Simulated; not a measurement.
# SrFe2As2: structure and electronic properties, part 2 of 3

The task, for SrFe2As2: find the equilibrium cell.

DFT r2SCAN, scalar-relativistic, plane waves, PAW. The steps go on from the part before.

## 3. Rough relaxation on the coarse mesh

Contents of input.yaml:

```yaml
crystal:
  lattice:
    - [-1.96215, 1.96215, 6.1822]
    - [1.96215, -1.96215, 6.1822]
    - [1.96215, 1.96215, -6.1822]
  atoms:
    - { symbol: Sr, position: [0.0, 0.0, 0.0] }
    - { symbol: Fe, position: [0.25, 0.75, 0.5], spin: 3.0 }
    - { symbol: Fe, position: [0.75, 0.25, 0.5], spin: 3.0 }
    - { symbol: As, position: [0.36, 0.36, 0.0] }
    - { symbol: As, position: [0.64, 0.64, 0.0] }
basis:
  ecutwfc: 500
kpoints:
  mp_grid: { grid: [8, 8, 8] }
hamiltonian:
  xc: r2scan
scf:
  occupations: { method: gaussian, width: 0.1 }
output:
  forces: true
  stress: true
  eigenvalues: true
  populations: true
magnetization:
  spin_polarized: true
relax:
  adjacent_minimum: "off"
  f_tol: 0.05
  max_steps: 80
  cell: { stress_tol: 0.5 }
```

Started as:

```bash
$ dft run input.yaml --threads 1 --pin off --max-ram 2560MiB --backend cpu --events-out ev --progress --plain --runs-dir out
```

Output:

```text
Warning: RAYON_NUM_THREADS=1 ignored (pool sized by the plan → 1); use --threads N
basis.fft_grid_basis auto: the FFT boxes are laid along the combinations [[1, 0, 1], [0, 1, 1], [0, 0, 1]] of the cell's own vectors, 3.924, 3.924 and 6.776 Å long. The dense box has 30×30×50 points. Along the cell's own vectors, as sized, it would have 50×50×50, 2.78 times as many. Of the 16 symmetry operations that the crystal satisfies within crystal.symmetry.tolerance (time reversal apart; of a slab, those that keep its plane) the dense box along the cell's own vectors carries 16, and the one as laid loses 12 of those. basis.fft_grid_basis: typed keeps the cell's own vectors: state it where this run's energies or levels are differenced outside the engine with another run's, or held beside a run that keeps those vectors.
Engine: dft, x86_64-unknown-linux-gnu
Pseudopotentials: kind: paw
Pseudopotential: Sr, paw, valence charge 10, recommended cutoff 500 eV (meta_gga), Sr.paw
Pseudopotential: Fe, paw, valence charge 16, recommended cutoff 500 eV (meta_gga), Fe.paw
Pseudopotential: As, paw, valence charge 15, recommended cutoff 500 eV (meta_gga), As.paw
Functional definition: r2SCAN
  parameter k0 = 0.174
  parameter k1 = 0.065
  parameter a1 = 4.9479
  exchange = r2scan_x(k0 = k0, k1 = k1, a1 = a1)
  correlation = r2scan_c
Crystal: 5 atoms, lattice volume = 95.207 Å³
Basis set: ecut = 500 eV, 2399 PW (Γ), FFT grids on a1+a3, a2+a3, a3, exchange–correlation on 120×120×200 points (64 copies of the dense FFT grid, shifted against one another)
Bands: 47, of which v1, the nominal top of the filled ones, is band 36 counted from 1 (35 counted from 0)
Symmetry: 16 space group operations
Space group: I4/mmm (ITA 139), of the structure as read, at distance tolerance 4.6e-5 Å
Magnetic group: BNS 139.531 (UNI 1191), of the structure as read, at distance tolerance 4.6e-5 Å
k-points: 59 of 512
Non-local potential: Sr, projectors of the file, l = 0: 3, l = 1: 2, l = 2: 2
Non-local potential: Fe, projectors of the file, l = 0: 3, l = 1: 2, l = 2: 3, l = 3: 1
Non-local potential: As, projectors of the file, l = 0: 2, l = 1: 2, l = 2: 3, l = 3: 1
PAW form: soft (Blöchl's): semilocal exchange-correlation on the pseudo side does not see the compensation charge
PAW frozen core: Sr, regenerated for the run's functional (the file was generated under x = pbe(κ = 0.804, μ = 0.2195149727645171), c = pbe(β = 0.06672455060314922))
PAW frozen core: Fe, regenerated for the run's functional (the file was generated under x = pbe(κ = 0.804, μ = 0.2195149727645171), c = pbe(β = 0.06672455060314922))
PAW frozen core: As, regenerated for the run's functional (the file was generated under x = pbe(κ = 0.804, μ = 0.2195149727645171), c = pbe(β = 0.06672455060314922))
PAW one-centre angular grid: Sr, 302 points (default); XC on 160 Gauss nodes
PAW one-centre angular grid: Fe, 590 points (default); XC on 160 Gauss nodes
PAW one-centre angular grid: As, 590 points (default); XC on 160 Gauss nodes
Initial density: superposition of atomic densities (chi_scale 0.1, normalization cell, long waves kept (reshape's long-wave potential 0.03 eV rms))
Starting moments: Σ|m| = 6 μB on 2 of 5 sites
Initial wavefunctions: pseudopotential atomic-orbital guess
Functional: x = r2scan, c = r2scan; τ floored in thin density (d = 2e-4 eV/Å³)
iter 1 solved again at ethr=2.57e-3 eV; its pass at ethr=3.10e-3 eV (dr2=1.85e0 eV) is discarded
SCF iter   1: F=—  HF=-22257.570746 eV  |F-HF|=—  |Δ(HF+E_count)|=         —  Δρ=3.37e-2 (↑1.95e-2 ↓3.37e-2)  dr2=1.92e0  dr2_τ=2.15e-2  dr2_m=3.05e-1  M=5.951 μB ∫|m|=6.295 μB  β_m=1.00  ethr=2.57e-3  ⟨swp⟩=2.3  Hψ=33108  notcnv=0
Mixer restart at iter 1: flushing history
preconditioner: auto → Kerker (q_TF=auto, 2.604 Å⁻¹)  [metal: Δε(μ)=0.003 eV  Ē_g=10.399 eV  σ=0.100 eV  W_gap=0.02  n_scr=32 (ndim 8)  ℏωp=22.2 eV  f_vac=0.000  D(μ)=3.62/eV (n_scr^D=32)]
spin=Collinear: Kerker preconditioning applied to the charge; magnetization (m = ρ↑ − ρ↓) channel mixes plain (no charge-response kernel on spin).
SCF iter   2: F=—  HF=-22257.637992 eV  |F-HF|=—  |Δ(HF+E_count)|=   6.72e-2  Δρ=1.52e-2 (↑1.48e-2 ↓1.52e-2)  dr2=9.67e-1  dr2_τ=2.69e-3  dr2_m=1.04e-2  M=5.956 μB ∫|m|=6.405 μB  β_m=1.00  ethr=2.57e-3  ⟨swp⟩=2.8  Hψ=8571  notcnv=0  defer=464  κ⁻¹=1.0e0(r=1)
SCF iter   3: F=—  HF=-22258.135920 eV  |F-HF|=—  |Δ(HF+E_count)|=   4.98e-1  Δρ=1.16e-2 (↑1.03e-2 ↓1.16e-2)  dr2=5.03e-1  dr2_τ=2.50e-3  dr2_m=3.31e-3  M=5.907 μB ∫|m|=6.383 μB  β_m=1.00  ethr=1.34e-3  ⟨swp⟩=2.2  Hψ=7326  notcnv=0  defer=511  κ⁻¹=8.5e-2(r=2)
SCF iter   4: F=—  HF=-22258.653209 eV  |F-HF|=—  |Δ(HF+E_count)|=   5.17e-1  Δρ=5.68e-3 (↑4.74e-3 ↓5.68e-3)  dr2=1.48e-1  dr2_τ=3.40e-4  dr2_m=1.43e-3  M=5.730 μB ∫|m|=6.220 μB  β_m=1.00  ethr=6.99e-4  ⟨swp⟩=3.0  Hψ=10981  notcnv=0  defer=511  κ⁻¹=1.5e-2(r=3)
SCF iter   5: F=—  HF=-22258.688746 eV  |F-HF|=—  |Δ(HF+E_count)|=         —  Δρ=7.44e-3 (↑4.03e-3 ↓7.44e-3)  dr2=1.35e-1  dr2_τ=3.32e-4  dr2_m=1.45e-2  M=5.496 μB ∫|m|=6.003 μB  β_m=1.00  ethr=2.06e-4  ⟨swp⟩=2.0  Hψ=7277  notcnv=0  defer=518
Mixer restart at iter 5: flushing history
SCF iter   6: F=—  HF=-22258.679928 eV  |F-HF|=—  |Δ(HF+E_count)|=   8.82e-3  Δρ=4.56e-3 (↑3.28e-3 ↓4.56e-3)  dr2=9.44e-2  dr2_τ=1.61e-4  dr2_m=1.78e-3  M=5.445 μB ∫|m|=5.959 μB  β_m=1.00  ethr=1.87e-4  ⟨swp⟩=1.0  Hψ=5546  notcnv=0  defer=518  κ⁻¹=1.0e0(r=1)
SCF iter   7: F=—  HF=-22258.692196 eV  |F-HF|=—  |Δ(HF+E_count)|=   1.23e-2  Δρ=2.48e-3 (↑2.24e-3 ↓2.48e-3)  dr2=2.67e-2  dr2_τ=1.46e-4  dr2_m=4.67e-4  M=5.403 μB ∫|m|=5.911 μB  β_m=1.00  ethr=1.31e-4  ⟨swp⟩=2.0  Hψ=7464  notcnv=0  defer=518  κ⁻¹=6.1e-2(r=2)
SCF iter   8: F=—  HF=-22258.702134 eV  |F-HF|=—  |Δ(HF+E_count)|=         —  Δρ=1.26e-3 (↑1.21e-3 ↓1.26e-3)  dr2=5.91e-3  dr2_τ=5.13e-5  dr2_m=1.03e-5  M=5.414 μB ∫|m|=5.911 μB  β_m=1.00  ethr=3.70e-5  ⟨swp⟩=2.0  Hψ=10677  notcnv=0  defer=517
Mixer restart at iter 8: flushing history
SCF iter   9: F=—  HF=-22258.704228 eV  |F-HF|=—  |Δ(HF+E_count)|=   2.09e-3  Δρ=1.18e-3 (↑8.83e-4 ↓1.18e-3)  dr2=4.08e-3  dr2_τ=3.03e-5  dr2_m=4.30e-5  M=5.423 μB ∫|m|=5.919 μB  β_m=1.00  ethr=8.20e-6  ⟨swp⟩=1.0  Hψ=5738  notcnv=0  defer=517  κ⁻¹=1.0e0(r=1)
SCF iter  10: F=—  HF=-22258.707441 eV  |F-HF|=—  |Δ(HF+E_count)|=   3.21e-3  Δρ=5.09e-4 (↑3.42e-4 ↓5.09e-4)  dr2=9.06e-4  dr2_τ=3.62e-6  dr2_m=1.64e-5  M=5.451 μB ∫|m|=5.945 μB  β_m=1.00  ethr=5.67e-6  ⟨swp⟩=2.0  Hψ=7262  notcnv=0  defer=517  κ⁻¹=2.9e-2(r=2)
SCF iter  11: F=—  HF=-22258.707604 eV  |F-HF|=—  |Δ(HF+E_count)|=   1.63e-4  Δρ=2.60e-4 (↑2.59e-4 ↓2.60e-4)  dr2=3.25e-4  dr2_τ=1.23e-6  dr2_m=5.67e-7  M=5.458 μB ∫|m|=5.952 μB  β_m=1.00  ethr=1.26e-6  ⟨swp⟩=2.0  Hψ=7028  notcnv=0  defer=514  κ⁻¹=1.3e-2(r=3)
SCF iter  12: F=—  HF=-22258.707692 eV  |F-HF|=—  |Δ(HF+E_count)|=   8.73e-5  Δρ=1.88e-4 (↑1.62e-4 ↓1.88e-4)  dr2=1.15e-4  dr2_τ=1.09e-6  dr2_m=4.13e-7  M=5.458 μB ∫|m|=5.951 μB  β_m=1.00  ethr=4.51e-7  ⟨swp⟩=2.0  Hψ=7037  notcnv=0  defer=514  κ⁻¹=3.3e-3(r=4)
SCF iter  13: F=—  HF=-22258.707734 eV  |F-HF|=—  |Δ(HF+E_count)|=   4.20e-5  Δρ=1.06e-4 (↑8.37e-5 ↓1.06e-4)  dr2=3.34e-5  dr2_τ=1.57e-7  dr2_m=1.90e-7  M=5.457 μB ∫|m|=5.951 μB  β_m=1.00  ethr=1.60e-7  ⟨swp⟩=2.0  Hψ=9837  notcnv=0  defer=514  κ⁻¹=2.8e-4(r=5)
SCF iter  14: F=—  HF=-22258.707758 eV  |F-HF|=—  |Δ(HF+E_count)|=   2.40e-5  Δρ=4.82e-5 (↑3.56e-5 ↓4.82e-5)  dr2=5.81e-6  dr2_τ=5.33e-8  dr2_m=2.60e-7  M=5.456 μB ∫|m|=5.950 μB  β_m=1.00  ethr=4.64e-8  ⟨swp⟩=2.0  Hψ=7052  notcnv=0  defer=509  κ⁻¹=1.6e-4(r=6)
SCF iter  15: F=—  HF=-22258.707763 eV  |F-HF|=—  |Δ(HF+E_count)|=   5.64e-6  Δρ=2.81e-5 (↑2.81e-5 ↓2.78e-5)  dr2=1.77e-6  dr2_τ=1.50e-8  dr2_m=1.00e-8  M=5.455 μB ∫|m|=5.950 μB  β_m=1.00  ethr=8.07e-9  ⟨swp⟩=2.0  Hψ=9799  notcnv=0  defer=509  κ⁻¹=7.1e-5(r=7)
SCF iter  16: F=—  HF=-22258.707764 eV  |F-HF|=—  |Δ(HF+E_count)|=   4.89e-7  Δρ=1.83e-5 (↑1.32e-5 ↓1.83e-5)  dr2=5.81e-7  dr2_τ=5.11e-9  dr2_m=1.48e-8  M=5.455 μB ∫|m|=5.949 μB  β_m=1.00  ethr=2.46e-9  ⟨swp⟩=2.0  Hψ=7184  notcnv=0  defer=509  κ⁻¹=2.3e-5(r=8)
SCF iter  17: F=—  HF=-22258.707764 eV  |F-HF|=—  |Δ(HF+E_count)|=   3.18e-7  Δρ=5.37e-6 (↑4.71e-6 ↓5.37e-6)  dr2=5.32e-8  dr2_τ=6.50e-10  dr2_m=9.39e-9  M=5.455 μB ∫|m|=5.949 μB  β_m=1.00  ethr=8.08e-10  ⟨swp⟩=2.0  Hψ=9772  notcnv=0  defer=509  κ⁻¹=4.1e-6(r=8)
SCF iter  18: F=-22258.707764 eV  HF=-22258.707764 eV  |F-HF|=4.61e-9  |Δ(HF+E_count)|=   5.16e-8  Δρ=3.61e-6 (↑2.59e-6 ↓3.61e-6)  dr2=1.49e-8  dr2_τ=2.10e-10  dr2_m=4.70e-10  M=5.455 μB ∫|m|=5.950 μB  ethr=7.39e-11  ⟨swp⟩=9.8  Hψ=25262  notcnv=0
SCF 1 converged in 18 iterations: F = -22258.707764 eV  dr2 = 1.49e-8
relax step   1: F+E_penalty+E_count = -22258.70776427 eV  Δ(F+E_penalty+E_count) = +0.000e0 eV  max|allowed force component| = 9.438e-1 eV/Å  Δτ_max = 0.0000 Å  P = +2.825 GPa  Ω = 95.207 Å³  (18 SCF iters, dr2 threshold 1.00e-7 eV, accepted)
[... from here on, the SCF cycles and remarks between the steps are left out ...]
relax step   2: F+E_penalty+E_count = -22258.78360095 eV  Δ(F+E_penalty+E_count) = -7.584e-2 eV  max|allowed force component| = 3.632e-1 eV/Å  Δτ_max = 0.0690 Å  P = +2.286 GPa  Ω = 94.442 Å³  energy of the carried Pulay correction = +3.644e-4 eV  (12 SCF iters, dr2 threshold 5.00e-7 eV, accepted)
relax step   3: F+E_penalty+E_count = -22258.81258960 eV  Δ(F+E_penalty+E_count) = -2.899e-2 eV  max|allowed force component| = 8.690e-2 eV/Å  Δτ_max = 0.0261 Å  P = +0.374 GPa  Ω = 96.593 Å³  energy of the carried Pulay correction = -6.523e-4 eV  (15 SCF iters, dr2 threshold 5.00e-7 eV, accepted)
relax step   4: F+E_penalty+E_count = -22258.81893026 eV  Δ(F+E_penalty+E_count) = -6.341e-3 eV  max|allowed force component| = 1.072e-2 eV/Å  Δτ_max = 0.0092 Å  P = -0.084 GPa  Ω = 97.338 Å³  energy of the carried Pulay correction = -9.981e-4 eV  (12 SCF iters, dr2 threshold 5.00e-7 eV, accepted)
relax step   5: F+E_penalty+E_count = -22258.81800939 eV  Δ(F+E_penalty+E_count) = +9.209e-4 eV  max|allowed force component| = 2.322e-1 eV/Å  Δτ_max = 0.0057 Å  P = -0.929 GPa  Ω = 98.701 Å³  energy of the carried Pulay correction = -1.622e-3 eV  (12 SCF iters, dr2 threshold 5.00e-7 eV, rejected (line search))
relax step   6: F+E_penalty+E_count = -22258.82507842 eV  Δ(F+E_penalty+E_count) = -6.148e-3 eV  max|allowed force component| = 1.204e-2 eV/Å  Δτ_max = 0.0054 Å  P = -0.156 GPa  Ω = 97.809 Å³  energy of the carried Pulay correction = -1.215e-3 eV  (15 SCF iters, accepted)
relax step   7: F+E_penalty+E_count = -22258.82652083 eV  Δ(F+E_penalty+E_count) = -1.442e-3 eV  max|allowed force component| = 1.179e-2 eV/Å  Δτ_max = 0.0000 Å  P = -0.145 GPa  Ω = 97.809 Å³  stress off target by 2.84e-1 GPa  SCF on the basis re-selected at this cell (its energy is not comparable with the rows above)  (13 SCF iters)
basis re-selected at this cell: Δ(F+E_penalty+E_count) = -1.442e-3 eV, ΔP = +0.011 GPa vs the last step (what re-selecting the basis moved, of the pressure what is left beyond the Pulay correction that the steps carried, after the strain that the cell walked since its last selection, with what the two solves' SCF thresholds leave and, on support functions, any second-order correction that the steps lacked; it is no measure of the basis error at this ecutwfc). The dense FFT grid was sized anew with the basis: this SCF ran on 30×30×54 points, the steps before it on 30×30×50, so part of this shift can come from that change (see relax.cell in the input reference). This SCF's stress stands 2.84e-1 GPa from its target on what of the cell is left free (relax.cell.stress_tol is 5.00e-1 GPa) and its largest allowed force component is 1.18e-2 eV/Å (relax.f_tol is 5.00e-2 eV/Å): within both
SCF converged after 13 iterations
Stability not checked: this state was not tested for a lower state beside it, because the mixer in use, unlike msr1, does not test its closes by its own steps (another_mixer; see scf.mixing.algorithm and scf.lower_state_search)
Magnetization: 6.1879 μB (39.0940 up, 32.9060 down)
Absolute magnetization: 6.6373 μB (∫|ρ↑−ρ↓|, with the PAW one-centre terms)
Spin contamination: 0.2795 ħ² per cell (⟨S²⟩ above its minimum at these occupations)
Per-site moments (μB) at R_I (Å): [(0.03695668222125832, 1.3365263761109605), (2.994497642288406, 1.0189148412206135), (2.9944976422884055, 1.0189148412206135), (0.003591210726027933, 1.0189148412206137), (0.003591210726027305, 1.0189148412206135)]
Free energy (F): -22258.826521 eV
Harris-Foulkes:  -22258.826521 eV  (|F-HF|=1.13e-9)
Internal energy: -22258.814466 eV  (E = F + TS)
E sigma→0 (E₀):  -22258.820494 eV
Entropy (-TS):   -0.012055 eV (-2.411 meV/atom)
Fermi energy:    12.008368 eV
--- Per-component energies (eV) ---
  E_band       = -1183.521114
  E_kinetic    = 1146.296016
  E_local      = -10836.937858  (includes V_loc(G=0)·N_el)
  E_nonlocal   = -684.788101
  E_hartree    = 5040.696696
  E_xc         = -537.223990
  E_vxc        = -680.085968  (∫ρ·V_xc dr)
  E_paw        = -9173.441662  (= ΣΔE_a)
  E_vpaw       = -251.304638  (= ΣTr[D̂ρ^β])
  E_aug_tail   = 0.000529  (compensation charges beyond the density's cutoff)
  E_vtau       = 41.908606  (kinetic-family band-sum trace: ∫τ·v_τ [+ j·A + Jᵃ·Aᵃ] dr)
  E_ewald      = -7209.776295
  E_core_change = -3.639802  (= ΣΔE_core)
  E_smearing   = -0.012055  (= −TS)
  E_closure    = -0.000000  (closes the sum)
  Σ components = -22258.826521   (vs F -22258.826521, Δ=0.00e0)
--- Forces (eV/Å), atoms counted from 1 ---
  atom   1  Sr     0.00000000     0.00000000     0.00000000
  atom   2  Fe    -0.00000000     0.00000000     0.00000000
  atom   3  Fe     0.00000000     0.00000000     0.00000000
  atom   4  As     0.00000000     0.00000000    -0.01178662
  atom   5  As    -0.00000000    -0.00000000     0.01178662
  max |Σ_I F_I| component: 1.24e-17 eV/Å
--- Stress (GPa, compression-positive) ---
       -0.283619       0.000000       0.000000
        0.000000      -0.283619      -0.000000
       -0.000000      -0.000000       0.132332
  P = ⅓ Tr σ = -0.1450 GPa (-1.450 kbar)
--- Band table (eV; the first three rows and the last of 118) ---
  k-point 0 ↑: bands = ["-80.9022", "-80.8881", "-45.6763", "-45.6606", "-45.5964", "-45.5964", "-45.5237", "-45.5237", "-24.6991", "-23.9461", "-23.9461", "-23.9446", "-23.9446", "-23.9380", "-23.9327", "-23.9267", "-23.9256", "-23.9132", "-23.9126", "-6.1560", "-6.0581", "-6.0581", "-0.7817", "0.8387", "5.7861", "6.9616", "7.2050", "7.2050", "7.7317", "8.4624", "8.4624", "8.7437", "8.7886", "9.1437", "10.1356", "10.4707", "10.4707", "12.9142", "12.9142", "13.1880", "13.4683", "14.7009", "16.1486", "16.4719", "16.6130", "17.6496", "17.7083"]
[... 3 lines left out ...]
--- Relaxed structure (6 steps of the walk, 5 accepted, 1 SCFs on fresh bases) ---
  F+E_penalty+E_count = -22258.82652083 eV   max|allowed force component| = 1.179e-2 eV/Å   (the final SCF, on the basis selected at the relaxed cell)
  cell:  # Å, volume = 97.8094 Å³
    - [-1.9557252856330034, 1.9557252856330034, 6.393001848625599]
    - [1.9557252856330034, -1.9557252856330034, 6.393001848625599]
    - [1.9557252856330034, 1.9557252856330034, -6.393001848625599]
  atoms:
    - { symbol: Sr, position: [-1.9641979120438755e-19, -1.9641979120438806e-19, -3.527411633994154e-34] }
    - { symbol: Fe, position: [0.2500000000000001, 0.75, 0.5] }
    - { symbol: Fe, position: [0.75, 0.2500000000000001, 0.5] }
    - { symbol: As, position: [0.36800502562197024, 0.36800502562197024, -1.4461983379533434e-34] }
    - { symbol: As, position: [0.6319949743780299, 0.6319949743780299, -6.738051212099898e-34] }
--- Löwdin populations: 5 sites ---
  site symbol       q [e]    m [muB]
     0     Sr      8.3937     0.0052
     1     Fe     15.3193     3.0176
     2     Fe     15.3193     3.0176
     3     As     16.0837     0.1138
     4     As     16.0837     0.1138
  spilling = 0.011113 (of n_electrons = 72.000000)
```

It took 7.1 min on 1 thread of Intel Xeon Platinum 8488C (Sapphire Rapids), shared host; peak memory 1.1 GiB.

Step by step:

| step | E - E(step 1) (eV/cell) | largest force component (eV/Å) | pressure (GPa) | volume (Å³) |
| --- | --- | --- | --- | --- |
| 1 | 0.0000 | 0.9437 | 2.82 | 95.21 |
| 2 | -0.0758 | 0.3632 | 2.29 | 94.44 |
| 3 | -0.1048 | 0.0869 | 0.37 | 96.59 |
| 4 | -0.1112 | 0.0107 | -0.08 | 97.34 |
| 5 | -0.1102 | 0.2322 | -0.93 | 98.70 |
| 6 | -0.1173 | 0.0120 | -0.16 | 97.81 |
| 7 | -0.1188 | 0.0118 | -0.14 | 97.81 |

Step 1 is the start. Step 7 repeats the geometry before it on a plane-wave basis chosen anew for that cell, so its energy need not be comparable with the rows above. Step 5 was tried and not accepted.

Lengths and angles in the start's conventional setting:

|  | before | after | change |
| --- | --- | --- | --- |
| a (Å) | 3.924 | 3.911 | -0.3 % |
| b (Å) | 3.924 | 3.911 | -0.3 % |
| c (Å) | 12.364 | 12.786 | +3.4 % |
| volume (Å³/atom) | 19.04 | 19.56 | +2.7 % |
| shortest distance (Å) | 2.387 | 2.470 | +3.5 % |
| space group (0.01 Å) | I4/mmm | I4/mmm | same |

The run keeps the 16 symmetry operations of the start, so it could not have lowered the symmetry.

Site by site:

| atom | moment in the atom's sphere (μB) | Löwdin electrons |
| --- | --- | --- |
| Sr1 | 0.04 | 8.39 |
| Fe2 | 2.99 | 15.32 |
| Fe3 | 2.99 | 15.32 |
| As4 | 0.00 | 16.08 |
| As5 | 0.00 | 16.08 |

The Löwdin counts miss 0.80 of the 72 electrons, which the atomic orbitals do not span, so they are no charges.

(Continued in part 3 of 3.)
